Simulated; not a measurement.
# NiO2: structure and electronic properties, part 4 of 4

This session takes NiO2 and sets out to find the equilibrium cell and compute bands, density of states and charges.

DFT PBE+U+D3(BJ), scalar-relativistic, plane waves, PAW. Earlier steps stand in the parts before.

## 6. Bands, states and charges

input.yaml reads:

```yaml
crystal:
  lattice:
    - [1.4021444806, 0.8095284933, 4.8454028285]
    - [-1.4021444806, 0.8095284933, 4.8454028285]
    - [0.0, -1.6190569867, 4.8454028285]
  atoms:
    - { symbol: Ni, position: [0.0, 0.0, 0.0] }
    - { symbol: O, position: [0.6007779186, 0.6007779186, 0.6007779186] }
    - { symbol: O, position: [0.3992220814, 0.3992220814, 0.3992220814] }
basis:
  ecutwfc: 420
kpoints:
  mp_grid: { grid: [12, 12, 12] }
  band_path:
    path:
      - [[0.0, 0.0, 0.0], [0.5, 0.5, 0.5], [0.81472475, 0.18527525, 0.5]]
      - [[0.5, -0.18527525, 0.18527525], [0.5, 0.0, 0.0], [0.0, 0.0, 0.0], [0.34263762, -0.34263762, 0.0]]
      - [[0.65736238, 0.0, 0.34263762], [0.5, 0.0, 0.5], [0.0, 0.0, 0.0]]
    npoints: 14
hamiltonian:
  xc: pbe
  dispersion: d3bj
  hubbard: { sites: [{ species: Ni, l: d, u_eff: 6.2 }] }
scf:
  occupations: { method: gaussian, width: 0.02 }
  n_extra_bands: 7
output:
  forces: true
  stress: true
  eigenvalues: true
  populations: true
  dos: { projected: true, de: 0.02, nscf_kmesh: { grid: [18, 18, 18] } }
  bader: true
```

Launch:

```console
$ dft run input.yaml --threads 1 --pin off --max-ram 2560MiB --backend cpu --events-out ev --progress --plain --runs-dir out
```

The program printed:

```text
Warning: RAYON_NUM_THREADS=1 ignored (pool sized by the plan → 1); use --threads N
basis.fft_grid_basis auto: the FFT boxes are laid along the combinations [[1, 0, -1], [0, 1, -1], [0, 0, 1]] of the cell's own vectors, 2.804, 2.804 and 5.109 Å long. The dense box has 20×20×36 points. Along the cell's own vectors, as sized, it would have 36×36×36, 3.24 times as many. Of the 12 symmetry operations that the crystal satisfies within crystal.symmetry.tolerance (time reversal apart; of a slab, those that keep its plane) the dense box along the cell's own vectors carries 12, and the one as laid loses 8 of those. basis.fft_grid_basis: typed keeps the cell's own vectors: state it where this run's energies or levels are differenced outside the engine with another run's, or held beside a run that keeps those vectors.
Ni: projections on atomic orbitals take those of the free atom [Ne] 3s2 3p6 3d8 4s2, of charge +0.00 (hamiltonian.pseudopotentials.projection_atoms); the dataset's partial waves leave at most 1.6e-6 of an orbital's norm unspanned inside its sphere
O: projections on atomic orbitals take those of the free atom [He] 2s2 2p4, of charge +0.00 (hamiltonian.pseudopotentials.projection_atoms); the dataset's partial waves leave at most 1.9e-8 of an orbital's norm unspanned inside its sphere
scf.n_extra_bands = 7 over 15 filled bands (N_el = 30.0): the run solves 22 bands
Engine: dft, x86_64-unknown-linux-gnu
Pseudopotentials: kind: paw
Pseudopotential: Ni, paw, valence charge 18, recommended cutoff 420 eV (normal), Ni.paw
Pseudopotential: O, paw, valence charge 6, recommended cutoff 420 eV (normal), O.paw
Functional definition: PBE
  parameter kappa = 0.804
  parameter beta = 0.06672455060314922
  exchange = pbe_x(kappa = kappa, mu = beta*pi^2/3)
  correlation = pbe_c(beta = beta)
Crystal: 3 atoms, lattice volume = 32.999 Å³
Basis set: ecut = 420 eV, 665 PW (Γ), FFT grids on a1−a3, a2−a3, a3, exchange–correlation on 40×40×72 points (8 copies of the dense FFT grid, shifted against one another)
Bands: 22, of which v1, the nominal top of the filled ones, is band 15 counted from 1 (14 counted from 0)
Symmetry: 12 space group operations
Space group: R-3m (ITA 166), of the structure as read, at distance tolerance 3.2e-5 Å
k-points: 189 of 1728
Non-local potential: Ni, projectors of the file, l = 0: 3, l = 1: 2, l = 2: 3, l = 3: 1
Non-local potential: O, projectors of the file, l = 0: 2, l = 1: 2, l = 2: 1
PAW form: soft (Blöchl's): semilocal exchange-correlation on the pseudo side does not see the compensation charge
PAW one-centre angular grid: Ni, 590 points (default); XC on 64 Gauss nodes
PAW one-centre angular grid: O, 110 points (default); XC on 64 Gauss nodes
Initial density: superposition of atomic densities (chi_scale 0.1, normalization cell, long waves of neutral atoms under a Hubbard term (reshape's long-wave potential 0.24 eV rms, cloud 1.90 Å wide))
Initial wavefunctions: pseudopotential atomic-orbital guess
Functional: x = pbe(κ = 0.804, μ = 0.2195149727645171), c = pbe(β = 0.06672455060314922)
SCF iter   1: F=—  HF=-6974.034953 eV  |F-HF|=—  |Δ(HF+E_count)|=         —  Δρ=3.98e-1  dr2=4.37e1  ethr=3.10e-3  ⟨swp⟩=5.5  Hψ=18533  notcnv=0
preconditioner: auto → LDOS  [metal: Δε(μ)=0.013 eV  Ē_g=18.285 eV  σ=0.020 eV  W_gap=0.34  n_scr=10 (ndim 8)  ℏωp=30.3 eV  f_vac=0.189  D(μ)=2.26/eV (n_scr^D=28)  β→1.0]
SCF iter   2: F=—  HF=-7050.921277 eV  |F-HF|=—  |Δ(HF+E_count)|=    7.69e1  Δρ=1.48e0  dr2=5.19e2  ethr=3.10e-3  ⟨swp⟩=7.9  Hψ=17772  notcnv=0  defer=322  recentre
SCF iter   3: F=—  HF=-6968.529501 eV  |F-HF|=—  |Δ(HF+E_count)|=    8.24e1  Δρ=1.15e-1  dr2=1.61e0  ethr=3.10e-3  ⟨swp⟩=5.6  Hψ=15427  notcnv=0  defer=406
SCF iter   4: F=—  HF=-6968.922348 eV  |F-HF|=—  |Δ(HF+E_count)|=   3.93e-1  Δρ=2.83e-2  dr2=1.54e-1  ethr=3.10e-3  ⟨swp⟩=3.6  Hψ=9676  notcnv=0  defer=426
SCF iter   5: F=—  HF=-6968.965644 eV  |F-HF|=—  |Δ(HF+E_count)|=   4.33e-2  Δρ=2.31e-2  dr2=1.54e-1  ethr=5.12e-4  ⟨swp⟩=3.2  Hψ=8138  notcnv=0  defer=426
SCF iter   6: F=—  HF=-6968.951727 eV  |F-HF|=—  |Δ(HF+E_count)|=   1.39e-2  Δρ=1.19e-2  dr2=4.21e-2  ethr=5.12e-4  ⟨swp⟩=2.5  Hψ=4739  notcnv=0  defer=426
SCF iter   7: F=—  HF=-6968.946339 eV  |F-HF|=—  |Δ(HF+E_count)|=   5.39e-3  Δρ=8.25e-3  dr2=1.31e-2  ethr=1.40e-4  ⟨swp⟩=3.3  Hψ=6418  notcnv=0  defer=428
SCF iter   8: F=—  HF=-6968.947152 eV  |F-HF|=—  |Δ(HF+E_count)|=   8.13e-4  Δρ=1.75e-3  dr2=8.88e-4  ethr=4.37e-5  ⟨swp⟩=3.5  Hψ=6459  notcnv=0  defer=426
SCF iter   9: F=—  HF=-6968.947180 eV  |F-HF|=—  |Δ(HF+E_count)|=   2.71e-5  Δρ=5.60e-4  dr2=6.02e-5  ethr=2.96e-6  ⟨swp⟩=2.3  Hψ=6344  notcnv=0  defer=426
SCF iter  10: F=—  HF=-6968.947193 eV  |F-HF|=—  |Δ(HF+E_count)|=   1.30e-5  Δρ=1.47e-4  dr2=6.53e-6  ethr=2.01e-7  ⟨swp⟩=2.1  Hψ=6422  notcnv=0  defer=426
SCF iter  11: F=-6968.947192 eV  HF=-6968.947192 eV  |F-HF|=7.42e-9  |Δ(HF+E_count)|=   4.11e-7  Δρ=8.08e-6  dr2=1.15e-8  ethr=3.33e-10  ⟨swp⟩=11.6  Hψ=25201  notcnv=0
SCF 1 converged in 11 iterations: F = -6968.947192 eV  dr2 = 1.15e-8
NSCF: frozen V_eff on 101 k-points
NSCF: frozen V_eff on 580 k-points
SCF converged after 11 iterations
Free energy (F): -6968.947192 eV
Harris-Foulkes:  -6968.947192 eV  (|F-HF|=7.42e-9)
Internal energy: -6968.947192 eV  (E = F + TS)
E sigma→0 (E₀):  -6968.947192 eV
Fermi energy:    6.717762 eV
--- Per-component energies (eV) ---
  E_band       = -540.088589
  E_kinetic    = 623.580525
  E_local      = -6392.706714  (includes V_loc(G=0)·N_el)
  E_nonlocal   = 723.938295
  E_hartree    = 2698.831730
  E_xc         = -230.770598
  E_vxc        = -295.529893  (∫ρ·V_xc dr)
  E_hubbard    = 3.165252  (on-site DFT+U / exact-exchange correction)
  E_vhub       = -19.076525  (the Hubbard potential's part of the band-sum identity)
  E_paw        = -1935.518590  (= ΣΔE_a)
  E_vpaw       = -577.957299  (= ΣTr[D̂ρ^β])
  E_aug_tail   = 0.004854  (compensation charges beyond the density's cutoff)
  E_ewald      = -2459.035324
  E_disp       = -0.436621  (pairwise vdW)
  E_smearing   = -0.000000  (= −TS)
  E_closure    = -0.000000  (closes the sum)
  Σ components = -6968.947192   (vs F -6968.947192, Δ=0.00e0)
--- Forces (eV/Å), atoms counted from 1 ---
  atom   1  Ni    -0.00000000    -0.00000000     0.00000000
  atom   2  O      0.00000000     0.00000000    -0.00043415
  atom   3  O      0.00000000    -0.00000000     0.00043415
  max |Σ_I F_I| component: 4.14e-30 eV/Å
--- Stress (GPa, compression-positive) ---
        0.000074      -0.000000      -0.000000
       -0.000000       0.000074       0.000000
       -0.000000       0.000000      -0.027476
  P = ⅓ Tr σ = -0.0091 GPa (-0.091 kbar)
--- Band table (eV; the first three rows and the last of 189) ---
  k-point 0: bands = ["-97.3599", "-57.8025", "-57.8025", "-57.5208", "-13.0007", "-10.6764", "-0.4615", "0.4217", "0.4217", "2.3273", "2.3273", "4.6157", "5.4233", "5.4233", "5.6903", "8.6686", "8.6686", "14.0098", "17.7815", "20.5329", "26.5211", "26.5211"]
  k-point 1: bands = ["-97.3596", "-57.8059", "-57.8033", "-57.5204", "-12.9103", "-10.6824", "-0.3647", "0.3395", "0.5070", "2.2432", "2.2913", "4.4682", "5.2882", "5.4128", "5.7954", "8.4539", "8.6269", "14.3371", "18.1211", "20.5617", "25.7764", "26.6936"]
  k-point 2: bands = ["-97.3587", "-57.8150", "-57.8055", "-57.5191", "-12.6528", "-10.7017", "-0.1060", "0.1482", "0.7562", "2.0301", "2.1485", "4.0758", "5.0385", "5.3296", "5.9826", "7.9773", "8.5395", "15.1691", "18.9585", "20.6570", "24.3138", "26.0284"]
  k-point 188: bands = ["-97.3599", "-57.8025", "-57.8025", "-57.5208", "-12.9248", "-10.8137", "-0.1094", "0.4159", "0.4159", "2.3220", "2.3220", "4.5922", "5.1462", "5.4719", "5.4719", "8.6296", "8.6296", "16.0466", "16.0604", "19.9882", "26.2500", "26.2500"]
Occupation matrices written to <dir>
--- Löwdin populations: 3 sites ---
  site symbol       q [e]
     0     Ni     16.7651
     1      O      6.5611
     2      O      6.5611
  spilling = 0.003756 (of n_electrons = 30.000000)
--- Bader charges: 3 sites ---
  site symbol  charge [e]  shift [e]
     0     Ni      1.4037     0.0160
     1      O     -0.7018     0.0080
     2      O     -0.7018     0.0080
  estimated error of the sums over rays = 3.2e-4 e
```

It took 36 s on 1 thread of Intel Xeon 6975P-C (Granite Rapids), shared host; peak memory 0.66 GiB.

Site by site:

| atom | Löwdin electrons | Bader charge (e) | Bader volume (Å³) |
| --- | --- | --- | --- |
| Ni1 | 16.77 | +1.40 | 7.2 |
| O2 | 6.56 | -0.70 | 12.9 |
| O3 | 6.56 | -0.70 | 12.9 |

bands.tsv at the labelled points (eV, zero at the valence-band top; the bands nearest the gap):

```tsv
point	band 12	band 13	band 14	band 15	band 16	band 17
Γ	-1.42	-0.62	-0.62	-0.35	2.63	2.63
T	-1.45	-0.90	-0.57	-0.57	2.59	2.59
H2	-3.35	-2.41	-1.60	-1.47	1.87	1.97
H0	-3.35	-2.41	-1.60	-1.47	1.87	1.97
L	-2.94	-2.15	-1.76	-1.59	2.13	2.47
Γ	-1.42	-0.62	-0.62	-0.35	2.63	2.63
S0	-3.36	-2.37	-1.71	-1.42	1.85	1.99
S2	-3.36	-2.37	-1.71	-1.42	1.85	1.99
F	-2.94	-2.21	-2.02	-1.14	1.83	2.53
Γ	-1.42	-0.62	-0.62	-0.35	2.63	2.63
```

Highest filled and lowest empty level along the path:

```
distance (1/Å)  highest filled (eV)  lowest empty (eV)
          0.00                -0.35               2.63
          0.19                -0.45               2.62
          0.37                -0.59               2.60
          0.56                -0.57               2.59
          0.85                -0.49               2.39
          1.25                -0.69               1.66
          1.66                -0.83               1.86
          2.06                -1.47               1.87
          2.24                -1.35               1.82
          2.47                -1.32               1.99
          2.71                -1.54               2.12
          2.98                -1.48               2.11
          3.36                -0.61               1.79
          3.73                -0.05               1.87
          4.11                -0.33               2.59
          4.53                -0.13               2.20
          4.97                -0.14               1.88
          5.41                -0.91               1.79
          5.74                -1.42               1.85
          5.94                -1.27               1.88
          6.14                -1.15               1.87
          6.34                -1.14               1.83
          6.64                -0.97               1.75
          7.03                -0.28               1.42
          7.42                -0.14               2.03
          7.80                -0.35               2.63
```

Counts of states by energy window (eV from the valence-band top), total and by projection:

```csv
from,to,total,Ni 3d,O 2p
-7,-6,1.85,1.16,0.63
-6,-5,2.15,1.42,0.68
-5,-4,3.53,2.24,1.19
-4,-3,2.88,1.64,1.14
-3,-2,2.13,0.71,1.28
-2,-1,3.24,0.69,2.45
-1,0,2.07,0.19,1.85
0,1,0.01,0.00,0.01
1,2,1.79,0.79,0.93
2,3,2.21,0.89,1.30
3,4,0.00,0.00,0.00
4,5,0.00,0.00,0.00
5,6,0.00,0.00,0.00
6,7,0.00,0.00,0.00
```

Below -7 eV lie 12 or so more states.

## 7. Variant: occupations.method fermi_dirac, occupations.width 0.3, accuracy medium, ecutwfc left out

input.yaml reads:

```yaml
crystal:
  lattice:
    - [1.4021444806, 0.8095284933, 4.8454028285]
    - [-1.4021444806, 0.8095284933, 4.8454028285]
    - [0.0, -1.6190569867, 4.8454028285]
  atoms:
    - { symbol: Ni, position: [0.0, 0.0, 0.0] }
    - { symbol: O, position: [0.6007779186, 0.6007779186, 0.6007779186] }
    - { symbol: O, position: [0.3992220814, 0.3992220814, 0.3992220814] }
kpoints:
  mp_grid: { grid: [12, 12, 12] }
hamiltonian:
  xc: pbe
  dispersion: d3bj
  hubbard: { sites: [{ species: Ni, l: d, u_eff: 6.2 }] }
scf:
  occupations: { method: fermi_dirac, width: 0.3 }
output:
  forces: true
  eigenvalues: true
  stress: true
accuracy: medium
```

Launch:

```console
$ dft run input.yaml --threads 1 --pin off --max-ram 2560MiB --backend cpu --events-out ev --progress --plain --runs-dir out
```

The program printed:

```text
Warning: RAYON_NUM_THREADS=1 ignored (pool sized by the plan → 1); use --threads N
basis.fft_grid_basis auto: the FFT boxes are laid along the combinations [[1, 0, -1], [0, 1, -1], [0, 0, 1]] of the cell's own vectors, 2.804, 2.804 and 5.109 Å long. The dense box has 20×20×36 points. Along the cell's own vectors, as sized, it would have 36×36×36, 3.24 times as many. Of the 12 symmetry operations that the crystal satisfies within crystal.symmetry.tolerance (time reversal apart; of a slab, those that keep its plane) the dense box along the cell's own vectors carries 12, and the one as laid loses 8 of those. basis.fft_grid_basis: typed keeps the cell's own vectors: state it where this run's energies or levels are differenced outside the engine with another run's, or held beside a run that keeps those vectors.
Ni: projections on atomic orbitals take those of the free atom [Ne] 3s2 3p6 3d8 4s2, of charge +0.00 (hamiltonian.pseudopotentials.projection_atoms); the dataset's partial waves leave at most 1.6e-6 of an orbital's norm unspanned inside its sphere
O: projections on atomic orbitals take those of the free atom [He] 2s2 2p4, of charge +0.00 (hamiltonian.pseudopotentials.projection_atoms); the dataset's partial waves leave at most 1.9e-8 of an orbital's norm unspanned inside its sphere
band count auto-derived: 20 (N_el = 30.0; filled up to band 15; 19 by the electrons, moments and atoms)
[... 9 set-up lines as earlier in the session ...]
Crystal: 3 atoms, lattice volume = 32.999 Å³
Basis set: ecut = 420 eV, 665 PW (Γ), FFT grids on a1−a3, a2−a3, a3, exchange–correlation on 40×40×72 points (8 copies of the dense FFT grid, shifted against one another)
Bands: 20, of which v1, the nominal top of the filled ones, is band 15 counted from 1 (14 counted from 0)
[... 2 set-up lines as earlier in the session ...]
k-points: 189 of 1728
[... 8 set-up lines as earlier in the session ...]
SCF iter   1: F=—  HF=-6974.311002 eV  |F-HF|=—  |Δ(HF+E_count)|=         —  Δρ=4.03e-1  dr2=4.48e1  ethr=3.10e-3  ⟨swp⟩=5.0  Hψ=15938  notcnv=0
preconditioner: auto → LDOS  [metal: Δε(μ)=0.012 eV  Ē_g=15.660 eV  σ=0.300 eV  W_gap=0.01  n_scr=10 (ndim 8)  ℏωp=30.3 eV  f_vac=0.189  D(μ)=1.99/eV (n_scr^D=22)  β→1.0]
SCF iter   2: F=—  HF=-7057.871508 eV  |F-HF|=—  |Δ(HF+E_count)|=    8.36e1  Δρ=1.53e0  dr2=5.61e2  ethr=3.10e-3  ⟨swp⟩=8.4  Hψ=19704  notcnv=0  defer=20  recentre
SCF iter   3: F=—  HF=-6968.601618 eV  |F-HF|=—  |Δ(HF+E_count)|=    8.93e1  Δρ=1.25e-1  dr2=2.07e0  ethr=3.10e-3  ⟨swp⟩=5.4  Hψ=14778  notcnv=0  defer=1
SCF iter   4: F=—  HF=-6968.879330 eV  |F-HF|=—  |Δ(HF+E_count)|=   2.78e-1  Δρ=2.36e-2  dr2=3.57e-2  ethr=3.10e-3  ⟨swp⟩=2.1  Hψ=8705  notcnv=0
SCF iter   5: F=—  HF=-6969.025691 eV  |F-HF|=—  |Δ(HF+E_count)|=   1.46e-1  Δρ=4.22e-2  dr2=4.68e-1  ethr=1.19e-4  ⟨swp⟩=2.7  Hψ=8396  notcnv=0
SCF iter   6: F=—  HF=-6968.977998 eV  |F-HF|=—  |Δ(HF+E_count)|=   4.77e-2  Δρ=1.42e-2  dr2=4.54e-2  ethr=1.19e-4  ⟨swp⟩=2.0  Hψ=7121  notcnv=0
SCF iter   7: F=—  HF=-6968.977984 eV  |F-HF|=—  |Δ(HF+E_count)|=   1.42e-5  Δρ=1.16e-2  dr2=2.82e-2  ethr=1.19e-4  ⟨swp⟩=1.0  Hψ=5298  notcnv=0
SCF iter   8: F=—  HF=-6968.977521 eV  |F-HF|=—  |Δ(HF+E_count)|=   4.63e-4  Δρ=1.73e-3  dr2=6.21e-4  ethr=9.40e-5  ⟨swp⟩=1.9  Hψ=5304  notcnv=0
SCF iter   9: F=—  HF=-6968.977571 eV  |F-HF|=—  |Δ(HF+E_count)|=   5.05e-5  Δρ=1.61e-4  dr2=5.37e-6  ethr=2.07e-6  ⟨swp⟩=2.0  Hψ=5518  notcnv=0
SCF iter  10: F=—  HF=-6968.977577 eV  |F-HF|=—  |Δ(HF+E_count)|=   5.48e-6  Δρ=9.30e-5  dr2=2.03e-6  ethr=1.79e-8  ⟨swp⟩=2.0  Hψ=6929  notcnv=0
SCF iter  11: F=-6968.977576 eV  HF=-6968.977576 eV  |F-HF|=5.90e-8  |Δ(HF+E_count)|=   1.81e-7  Δρ=1.62e-5  dr2=7.66e-8  ethr=3.33e-10  ⟨swp⟩=6.8  Hψ=20834  notcnv=0
SCF 1 converged in 11 iterations: F = -6968.977576 eV  dr2 = 7.66e-8
SCF converged after 11 iterations
Free energy (F): -6968.977576 eV
Harris-Foulkes:  -6968.977576 eV  (|F-HF|=5.90e-8)
Internal energy: -6968.834848 eV  (E = F + TS)
E sigma→0 (E₀):  -6968.906212 eV
Entropy (-TS):   -0.142728 eV (-47.576 meV/atom)
Fermi energy:    6.678206 eV
--- Per-component energies (eV) ---
  E_band       = -539.275120
  E_kinetic    = 623.628925
  E_local      = -6393.717817  (includes V_loc(G=0)·N_el)
  E_nonlocal   = 724.344756
  E_hartree    = 2699.676700
  E_xc         = -230.723422
  E_vxc        = -295.468024  (∫ρ·V_xc dr)
  E_hubbard    = 3.171386  (on-site DFT+U / exact-exchange correction)
  E_vhub       = -19.078662  (the Hubbard potential's part of the band-sum identity)
  E_paw        = -1935.748286  (= ΣΔE_a)
  E_vpaw       = -578.361664  (= ΣTr[D̂ρ^β])
  E_aug_tail   = 0.004856  (compensation charges beyond the density's cutoff)
  E_ewald      = -2459.035324
  E_disp       = -0.436621  (pairwise vdW)
  E_smearing   = -0.142728  (= −TS)
  E_closure    = 0.000000  (closes the sum)
  Σ components = -6968.977576   (vs F -6968.977576, Δ=0.00e0)
--- Forces (eV/Å), atoms counted from 1 ---
  atom   1  Ni     0.00000000     0.00000000     0.00000000
  atom   2  O      0.00000000     0.00000000    -0.03431375
  atom   3  O      0.00000000    -0.00000000     0.03431375
  max |Σ_I F_I| component: 6.94e-18 eV/Å
--- Stress (GPa, compression-positive) ---
        1.069139      -0.000000      -0.000000
       -0.000000       1.069139       0.000000
       -0.000000       0.000000      -0.039714
  P = ⅓ Tr σ = 0.6995 GPa (6.995 kbar)
--- Band table (eV; the first three rows and the last of 189) ---
  k-point 0: bands = ["-97.3058", "-57.7478", "-57.7478", "-57.4732", "-13.0018", "-10.6818", "-0.4436", "0.4505", "0.4505", "2.3628", "2.3628", "4.6309", "5.4191", "5.4191", "5.6794", "8.6842", "8.6842", "14.0066", "17.7808", "20.5298"]
  k-point 1: bands = ["-97.3054", "-57.7511", "-57.7486", "-57.4728", "-12.9114", "-10.6877", "-0.3464", "0.3679", "0.5360", "2.2776", "2.3248", "4.4801", "5.2885", "5.4098", "5.7848", "8.4703", "8.6424", "14.3335", "18.1205", "20.5590"]
  k-point 2: bands = ["-97.3045", "-57.7603", "-57.7508", "-57.4714", "-12.6542", "-10.7068", "-0.0855", "0.1750", "0.7858", "2.0617", "2.1746", "4.0851", "5.0467", "5.3296", "5.9716", "7.9960", "8.5550", "15.1647", "18.9584", "20.6556"]
  k-point 188: bands = ["-97.3058", "-57.7478", "-57.7478", "-57.4732", "-12.9256", "-10.8195", "-0.0869", "0.4445", "0.4445", "2.3576", "2.3576", "4.5820", "5.1563", "5.4677", "5.4677", "8.6452", "8.6452", "16.0357", "16.0659", "19.9874"]
Occupation matrices written to <dir>
```

It took 8.8 s on 1 thread of Intel Xeon 6975P-C (Granite Rapids), shared host; peak memory 0.48 GiB.

| run | ending | energy change | pressure (GPa) | gap (eV) | force (eV/Å) | cycles | time |
| --- | --- | --- | --- | --- | --- | --- | --- |
| step 6 | converged | 0 | 0.0 | 1.39 | 0.00 | 11 | 36 s |
| variant | converged | +13.7 meV/atom (σ→0) | 0.7 | 1.42 | 0.03 | 11 | 8.8 s |

Changing the smearing and accuracy level moves the energy by +13.7 meV/atom (σ→0 values), and the pressure goes from 0.0 to 0.7 GPa, the gap on the mesh goes from 1.39 to 1.42 eV and the largest force goes from 0.00 to 0.03 eV/Å. These settings are too coarse to quote as the system's properties.

## 8. Results

What follows sums up all 4 parts. Changes of volume or cell count from the first structure of part 1.

| quantity | value |
| --- | --- |
| relaxed cell (conventional) | a = 2.804 Å, b = 2.804 Å, c = 14.536 Å, α = 90.00°, β = 90.00°, γ = 120.00° |
| space group (0.01 Å) | R-3m (No. 166) |
| volume | 11.00 Å³/atom |
| gap | 1.39 eV |
| Bader charges | Ni +1.40, O -0.70 e |
| step 5, run with occupations.method tetrahedron, width left out (against step 4) | 0.0 meV/atom |
| step 7, run with occupations.method fermi_dirac, occupations.width 0.3, accuracy medium, ecutwfc left out (against step 6) | +13.7 meV/atom; the pressure goes from 0.0 to 0.7 GPa; the gap on the mesh goes from 1.39 to 1.42 eV |

In words: The volume changed by -31 %, so the start was far from this level's equilibrium or the structure changed its character. It has a gap of 1.39 eV; the smallest value lies off the path, on the mesh. Of the projected weight, the top eV of the valence band is O 2p (90 %), and the lowest eV of the conduction band O 2p (55 %) and Ni 3d (43 %). By Bader's charges (1.4 e at most) the bonding is polar.
